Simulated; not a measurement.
# Ti2WC3: a closer look at a trial structure

This session takes a relaxed cell of Ti2WC3 and sets out to compute bands, density of states and charges, tighten the relaxation and compute its phonons.

Method: DFT PBE, scalar-relativistic, plane waves, PAW.

3 further runs of the same task are left out: 2 that didn't finish, 1 set aside as unsound or not needed.

## 1. The system as given

Symmetry: P-3m1, No. 164, trigonal system. Conventional cell: a = 3.068 Å, b = 3.068 Å, c = 7.537 Å, α = 90.00°, β = 90.00°, γ = 120.00°. Ti (site symmetry 3m) is surrounded by 6 C at 2.17 Å. W (site symmetry -3m) has 6 C at 2.18 Å as nearest neighbours. C (site symmetry 3m) has 3 Ti at 2.17 Å and 3 W at 2.18 Å as nearest neighbours. Around C (site symmetry -3m) lie 6 Ti at 2.17 Å.

Coordinates:

```cif
data_structure
_symmetry_space_group_name_H-M 'P 1'
_symmetry_Int_Tables_number 1
_cell_length_a 3.0677
_cell_length_b 3.0677
_cell_length_c 7.5374
_cell_angle_alpha 90.000
_cell_angle_beta 90.000
_cell_angle_gamma 120.000
_cell_volume 61.43
loop_
_atom_site_label
_atom_site_type_symbol
_atom_site_fract_x
_atom_site_fract_y
_atom_site_fract_z
_atom_site_occupancy
Ti1 Ti 0.33333 0.66667 0.66599 1
Ti2 Ti 0.66667 0.33333 0.33401 1
W1 W 0.00000 0.00000 0.00000 1
C1 C 0.66667 0.33333 0.83250 1
C2 C 0.00000 0.00000 0.50000 1
C3 C 0.33333 0.66667 0.16750 1
```

The cell was relaxed beforehand at this level, from a generated guess; it needn't be the stable form of this composition. At a tolerance of 0.05 Å it has space group P-3m1 (No. 164); it has 10.24 Å³/atom, an uncorrected energy of -0.57 eV/atom over the elements.

## 2. Electronic structure at the relaxed geometry

input.yaml reads:

```yaml
crystal:
  lattice:
    - [3.0676673311, 0.0, 0.0]
    - [-1.5338336656, 2.6566778391, 0.0]
    - [0.0, 0.0, 7.5374024039]
  atoms:
    - { symbol: Ti, position: [0.3333333333, 0.6666666667, 0.6659903403] }
    - { symbol: Ti, position: [0.6666666667, 0.3333333333, 0.3340096597] }
    - { symbol: W, position: [0.0, 0.0, 0.0] }
    - { symbol: C, position: [0.6666666667, 0.3333333333, 0.8325019839] }
    - { symbol: C, position: [0.0, 0.0, 0.5] }
    - { symbol: C, position: [0.3333333333, 0.6666666667, 0.1674980161] }
basis:
  ecutwfc: 420
kpoints:
  mp_grid: { grid: [12, 12, 6] }
  band_path:
    path:
      - [[0.0, 0.0, 0.0], [0.5, 0.0, 0.0], [0.33333333, 0.33333333, 0.0], [0.0, 0.0, 0.0], [0.0, 0.0, 0.5], [0.5, 0.0, 0.5], [0.33333333, 0.33333333, 0.5], [0.0, 0.0, 0.5]]
      - [[0.5, 0.0, 0.5], [0.5, 0.0, 0.0]]
      - [[0.33333333, 0.33333333, 0.5], [0.33333333, 0.33333333, 0.0]]
    npoints: 14
hamiltonian:
  xc: pbe
scf:
  occupations: { method: gaussian, width: 0.1 }
  n_extra_bands: 15
output:
  forces: true
  stress: true
  eigenvalues: true
  populations: true
  dos: { projected: true, de: 0.02, nscf_kmesh: { grid: [15, 15, 8] } }
  bader: true
  write_density: true
  write_potential: true
  elf: true
  volumetric_format: npy
```

Launch:

```console
$ dft run input.yaml --threads 1 --pin off --max-ram 2560MiB --backend cpu --events-out ev --progress --plain --runs-dir out
```

The log of the run:

```text
Warning: RAYON_NUM_THREADS=1 ignored (pool sized by the plan → 1); use --threads N
scf.n_extra_bands = 15 over 25 filled bands (N_el = 50.0): the run solves 40 bands
Engine: dft, x86_64-unknown-linux-gnu
Pseudopotentials: kind: paw
Pseudopotential: Ti, paw, valence charge 12, recommended cutoff 420 eV (normal), Ti.paw
Pseudopotential: W, paw, valence charge 14, recommended cutoff 420 eV (normal), W.paw
Pseudopotential: C, paw, valence charge 4, recommended cutoff 420 eV (normal), C.paw
Functional definition: PBE
  parameter kappa = 0.804
  parameter beta = 0.06672455060314922
  exchange = pbe_x(kappa = kappa, mu = beta*pi^2/3)
  correlation = pbe_c(beta = beta)
Crystal: 6 atoms, lattice volume = 61.428 Å³
Basis set: ecut = 420 eV, 1213 PW (Γ), exchange–correlation on 48×48×108 points (8 copies of the dense FFT grid, shifted against one another)
Bands: 40, of which v1, the nominal top of the filled ones, is band 25 counted from 1 (24 counted from 0)
Symmetry: 12 space group operations
Space group: P-3m1 (ITA 164), of the structure as read, at distance tolerance 3.9e-5 Å
k-points: 100 of 864
Non-local potential: Ti, projectors of the file, l = 0: 3, l = 1: 2, l = 2: 3, l = 3: 1
Non-local potential: W, projectors of the file, l = 0: 3, l = 1: 2, l = 2: 2, l = 3: 1
Non-local potential: C, projectors of the file, l = 0: 2, l = 1: 2, l = 2: 1
PAW form: soft (Blöchl's): semilocal exchange-correlation on the pseudo side does not see the compensation charge
PAW one-centre angular grid: Ti, 590 points (default); XC on 64 Gauss nodes
PAW one-centre angular grid: W, 590 points (default); XC on 64 Gauss nodes
PAW one-centre angular grid: C, 110 points (default); XC on 64 Gauss nodes
Initial density: superposition of atomic densities (neutral atoms: chi_scale 0, normalization atom), corrected by the library's trained network
Initial wavefunctions: pseudopotential atomic-orbital guess
Functional: x = pbe(κ = 0.804, μ = 0.2195149727645171), c = pbe(β = 0.06672455060314922)
SCF iter   1: F=—  HF=-16140.403344 eV  |F-HF|=—  |Δ(HF+E_count)|=         —  Δρ=5.20e-3  dr2=6.77e-2  ethr=1.77e-3  ⟨swp⟩=5.1  Hψ=16686  notcnv=0  defer=65
preconditioner: auto → Kerker (q_TF=auto, 2.636 Å⁻¹)  [metal: Δε(μ)=0.025 eV  Ē_g=9.484 eV  σ=0.100 eV  W_gap=0.14  n_scr=24 (ndim 8)  ℏωp=24.2 eV  f_vac=0.000  D(μ)=2.25/eV (n_scr^D=24)]
SCF iter   2: F=—  HF=-16140.399174 eV  |F-HF|=—  |Δ(HF+E_count)|=   4.17e-3  Δρ=3.20e-3  dr2=3.13e-2  ethr=1.35e-4  ⟨swp⟩=1.0  Hψ=4800  notcnv=0  defer=98
SCF iter   3: F=—  HF=-16140.395642 eV  |F-HF|=—  |Δ(HF+E_count)|=   3.53e-3  Δρ=6.20e-4  dr2=8.66e-4  ethr=6.26e-5  ⟨swp⟩=2.0  Hψ=3683  notcnv=0  defer=98
SCF iter   4: F=—  HF=-16140.395475 eV  |F-HF|=—  |Δ(HF+E_count)|=   1.67e-4  Δρ=1.69e-4  dr2=4.75e-5  ethr=1.73e-6  ⟨swp⟩=2.0  Hψ=4045  notcnv=0  defer=98
SCF iter   5: F=—  HF=-16140.395426 eV  |F-HF|=—  |Δ(HF+E_count)|=   4.94e-5  Δρ=6.07e-5  dr2=2.10e-6  ethr=9.49e-8  ⟨swp⟩=2.3  Hψ=4518  notcnv=0  defer=98
SCF iter   6: F=—  HF=-16140.395426 eV  |F-HF|=—  |Δ(HF+E_count)|=   1.53e-7  Δρ=1.37e-5  dr2=1.51e-7  ethr=4.20e-9  ⟨swp⟩=2.1  Hψ=4559  notcnv=0  defer=98
SCF iter   7: F=-16140.395426 eV  HF=-16140.395426 eV  |F-HF|=1.92e-9  |Δ(HF+E_count)|=   2.69e-8  Δρ=3.31e-6  dr2=5.89e-9  ethr=2.00e-10  ⟨swp⟩=12.7  Hψ=22198  notcnv=0
SCF 1 converged in 7 iterations: F = -16140.395426 eV  dr2 = 5.89e-9
NSCF: frozen V_eff on 129 k-points
NSCF: frozen V_eff on 192 k-points
SCF converged after 7 iterations
Free energy (F): -16140.395426 eV
Harris-Foulkes:  -16140.395426 eV  (|F-HF|=1.92e-9)
Internal energy: -16140.384210 eV  (E = F + TS)
E sigma→0 (E₀):  -16140.389818 eV
Entropy (-TS):   -0.011215 eV (-1.869 meV/atom)
Fermi energy:    17.496938 eV
--- Per-component energies (eV) ---
  E_band       = -286.568641
  E_kinetic    = 1266.347881
  E_local      = -2223.209915  (includes V_loc(G=0)·N_el)
  E_nonlocal   = 89.876390
  E_hartree    = 865.217352
  E_xc         = -611.153365
  E_vxc        = -668.335805  (∫ρ·V_xc dr)
  E_paw        = -10951.748635  (= ΣΔE_a)
  E_vpaw       = -481.683174  (= ΣTr[D̂ρ^β])
  E_aug_tail   = 0.000253  (compensation charges beyond the density's cutoff)
  E_ewald      = -4575.714170
  E_smearing   = -0.011215  (= −TS)
  E_closure    = 0.000000  (closes the sum)
  Σ components = -16140.395426   (vs F -16140.395426, Δ=0.00e0)
--- Forces (eV/Å), atoms counted from 1 ---
  atom   1  Ti    -0.00000000     0.00000000     0.00065861
  atom   2  Ti     0.00000000    -0.00000000    -0.00065861
  atom   3  W      0.00000000    -0.00000000     0.00000000
  atom   4  C     -0.00000000     0.00000000    -0.00219404
  atom   5  C     -0.00000000    -0.00000000     0.00000000
  atom   6  C      0.00000000    -0.00000000     0.00219404
  max |Σ_I F_I| component: 1.39e-17 eV/Å
--- Stress (GPa, compression-positive) ---
       -0.026795       0.000000       0.000000
        0.000000      -0.026795       0.000000
        0.000000       0.000000      -0.020415
  P = ⅓ Tr σ = -0.0247 GPa (-0.247 kbar)
--- Band table (eV; the first three rows and the last of 100) ---
  k-point 0: bands = ["-57.5460", "-39.6984", "-39.6630", "-21.8116", "-21.6359", "-21.6359", "-16.1646", "-15.9126", "-15.7742", "-15.7742", "-15.7505", "-15.7505", "3.2069", "6.0425", "6.2048", "11.1343", "12.4560", "12.5500", "12.5500", "14.4210", "14.4210", "16.4335", "16.4335", "16.8034", "17.8681", "17.9774", "17.9774", "18.1556", "18.1556", "18.6844", "18.6844", "19.0730", "19.0730", "19.7164", "19.8357", "23.7358", "23.7358", "24.4816", "24.4816", "25.7475"]
  k-point 1: bands = ["-57.5460", "-39.6985", "-39.6629", "-21.8116", "-21.6359", "-21.6359", "-16.1619", "-15.9153", "-15.7742", "-15.7742", "-15.7506", "-15.7506", "3.2467", "5.5613", "6.7392", "10.7244", "12.5233", "12.5233", "12.9375", "14.5588", "14.5588", "16.4154", "16.4154", "16.4311", "17.2206", "17.2206", "18.0886", "18.4399", "18.4399", "19.0419", "19.0419", "19.2873", "19.2873", "19.3850", "20.2088", "23.1461", "23.1461", "24.9163", "24.9163", "25.2133"]
  k-point 2: bands = ["-57.5460", "-39.6985", "-39.6629", "-21.8117", "-21.6359", "-21.6359", "-16.1563", "-15.9210", "-15.7741", "-15.7741", "-15.7507", "-15.7507", "3.3373", "5.1462", "7.2909", "10.1250", "12.4746", "12.4746", "13.7867", "14.9337", "14.9337", "15.6881", "16.1184", "16.1184", "16.7754", "16.7754", "18.1746", "18.1746", "18.4191", "19.0620", "19.5017", "19.5017", "20.0582", "20.0582", "20.5988", "22.2179", "22.2179", "24.5650", "25.3741", "25.3741"]
  k-point 99: bands = ["-57.5136", "-39.6269", "-39.6269", "-21.9820", "-21.9820", "-21.7118", "-16.0616", "-16.0616", "-16.0572", "-15.9766", "-15.9163", "-15.9163", "6.2610", "6.2610", "7.7045", "11.2004", "11.4859", "11.4859", "13.1854", "13.1854", "13.3030", "13.6136", "13.6136", "14.5130", "18.3380", "18.9177", "18.9177", "19.3580", "19.4433", "19.4433", "20.3527", "20.4793", "20.4793", "22.4950", "22.5456", "22.7343", "22.7343", "23.9079", "23.9079", "28.4786"]
--- Löwdin populations: 6 sites ---
  site symbol       q [e]
     0     Ti     11.1652
     1     Ti     11.1652
     2      W     13.0943
     3      C      4.7982
     4      C      4.8139
     5      C      4.7982
  spilling = 0.003302 (of n_electrons = 50.000000)
--- Bader charges: 6 sites ---
  site symbol  charge [e]  shift [e]
     0     Ti      1.7022     0.0008
     1     Ti      1.7022     0.0008
     2      W      1.6509     0.0035
     3      C     -1.6627     0.0021
     4      C     -1.7300     0.0008
     5      C     -1.6627     0.0021
  estimated error of the sums over rays = 8.7e-4 e
```

Wall time 2.3 min (1 thread of Intel Xeon Platinum 8259CL at 2.50GHz (Skylake/Cascade Lake), shared host); peak memory 0.61 GiB.

Per atom:

| atom | Löwdin electrons | Bader charge (e) | Bader volume (Å³) |
| --- | --- | --- | --- |
| Ti1 | 11.17 | +1.70 | 8.0 |
| Ti2 | 11.17 | +1.70 | 8.0 |
| W3 | 13.09 | +1.65 | 11.4 |
| C4 | 4.80 | -1.66 | 10.8 |
| C5 | 4.81 | -1.73 | 12.3 |
| C6 | 4.80 | -1.66 | 10.8 |

The Löwdin counts miss 0.17 of the 50 electrons, which the atomic orbitals do not span, so they are no charges.

bands.tsv at the labelled points (eV, zero at the Fermi level; the bands nearest the Fermi level):

| point | band 22 | band 23 | band 24 | band 25 | band 26 | band 27 | band 28 | band 29 |
| --- | --- | --- | --- | --- | --- | --- | --- | --- |
| Γ | -1.06 | -1.06 | -0.69 | 0.37 | 0.48 | 0.48 | 0.66 | 0.66 |
| M | -3.22 | -3.21 | -1.17 | -1.07 | 0.88 | 1.35 | 1.79 | 2.03 |
| K | -3.67 | -3.67 | -2.86 | 0.56 | 1.07 | 1.07 | 1.92 | 2.06 |
| Γ | -1.06 | -1.06 | -0.69 | 0.37 | 0.48 | 0.48 | 0.66 | 0.66 |
| A | -2.11 | -1.90 | -1.90 | -0.76 | -0.76 | 0.57 | 0.57 | 1.14 |
| L | -3.51 | -2.43 | -2.11 | -0.70 | -0.40 | 1.89 | 2.06 | 2.51 |
| H | -3.88 | -3.88 | -2.98 | 0.84 | 1.42 | 1.42 | 1.86 | 1.95 |
| A | -2.11 | -1.90 | -1.90 | -0.76 | -0.76 | 0.57 | 0.57 | 1.14 |
| L | -3.51 | -2.43 | -2.11 | -0.70 | -0.40 | 1.89 | 2.06 | 2.51 |
| M | -3.22 | -3.21 | -1.17 | -1.07 | 0.88 | 1.35 | 1.79 | 2.03 |
| H | -3.88 | -3.88 | -2.98 | 0.84 | 1.42 | 1.42 | 1.86 | 1.95 |
| K | -3.67 | -3.67 | -2.86 | 0.56 | 1.07 | 1.07 | 1.92 | 2.06 |

States per cell in windows of 1 eV, from dos.tsv and pdos.tsv (zero at the Fermi level):

| from | to | total | Ti 3d | W 5d | C 2p |
| --- | --- | --- | --- | --- | --- |
| -8 | -7 | 0.57 | 0.05 | 0.17 | 0.25 |
| -7 | -6 | 1.55 | 0.15 | 0.46 | 0.69 |
| -6 | -5 | 3.12 | 0.35 | 0.87 | 1.56 |
| -5 | -4 | 4.46 | 0.80 | 1.08 | 2.32 |
| -4 | -3 | 4.49 | 1.64 | 0.44 | 2.22 |
| -3 | -2 | 2.89 | 1.13 | 0.25 | 1.43 |
| -2 | -1 | 1.27 | 0.38 | 0.23 | 0.62 |
| -1 | 0 | 1.64 | 0.46 | 0.53 | 0.59 |
| 0 | 1 | 2.55 | 1.34 | 0.66 | 0.47 |
| 1 | 2 | 4.60 | 2.69 | 1.18 | 0.57 |
| 2 | 3 | 7.06 | 4.50 | 1.26 | 1.02 |
| 3 | 4 | 3.90 | 2.29 | 0.44 | 0.98 |
| 4 | 5 | 2.63 | 1.19 | 0.28 | 0.73 |
| 5 | 6 | 2.83 | 1.26 | 0.21 | 0.81 |

A further 30 or so states lie below the table's range.

Density in a lattice plane of the grid's cell (edges 3.07 and 7.54 Å, at 0.000 of the third edge), which holds W and C.

Values in e/Å³, 12 rows by 6 columns:
```
3.47 1.71 0.47 0.40 0.47 1.71
0.28 0.30 0.44 0.56 0.44 0.30
0.14 0.17 0.32 0.49 0.32 0.17
0.24 0.23 0.33 0.59 0.33 0.23
1.08 0.71 0.34 0.25 0.33 0.71
1.67 1.35 0.42 0.20 0.42 1.35
1.08 0.71 0.33 0.25 0.34 0.71
0.24 0.23 0.33 0.59 0.33 0.23
0.14 0.17 0.32 0.49 0.32 0.17
0.28 0.30 0.44 0.56 0.44 0.30
3.47 1.71 0.47 0.40 0.47 1.71
3.52 4.48 0.64 0.29 0.64 4.48
```
Columns run along the first of these edges and rows up along the second, over one cell in 6 and 12 even steps from the bottom left corner. Atoms in the plane (fractional): W at (0.00, 0.00), C at (0.00, 0.50).

ELF in the same plane.

Ten even steps from ' ' (0.00) to '@' (0.79):
```
**%%##----++----##%%
##**----**##**----**
::::--**%%@@%%**--::
::::==**######**==::
..::::::------::::::
::::......::......::
##**--....::....--**
@@@@%%--......--%%@@
++%%@@##--..--##@@%%
  ==@@@@++::++@@@@==
++%%@@##--..--##@@%%
@@@@%%--......--%%@@
##**--....::....--**
::::......::......::
..::::::------::::::
::::==**######**==::
::::--**%%@@%%**--::
##**----**##**----**
**%%##----++----##%%
  ==%%==::==::==%%==
```
Columns run along the first of these edges and rows up along the second, over one cell in 10 and 20 even steps from the bottom left corner. Atoms in the plane (fractional): W at (0.00, 0.00), C at (0.00, 0.50).

Both are smooth fields of the valence electrons: close to the nuclei they are not physical.

The highest ELF values outside the cores: 0.82 beside C, off the lines to its neighbours, 0.7 Å from C; 0.80 in the shell around C, 0.7 Å from C.

(Part 1 of 3 ends here.)
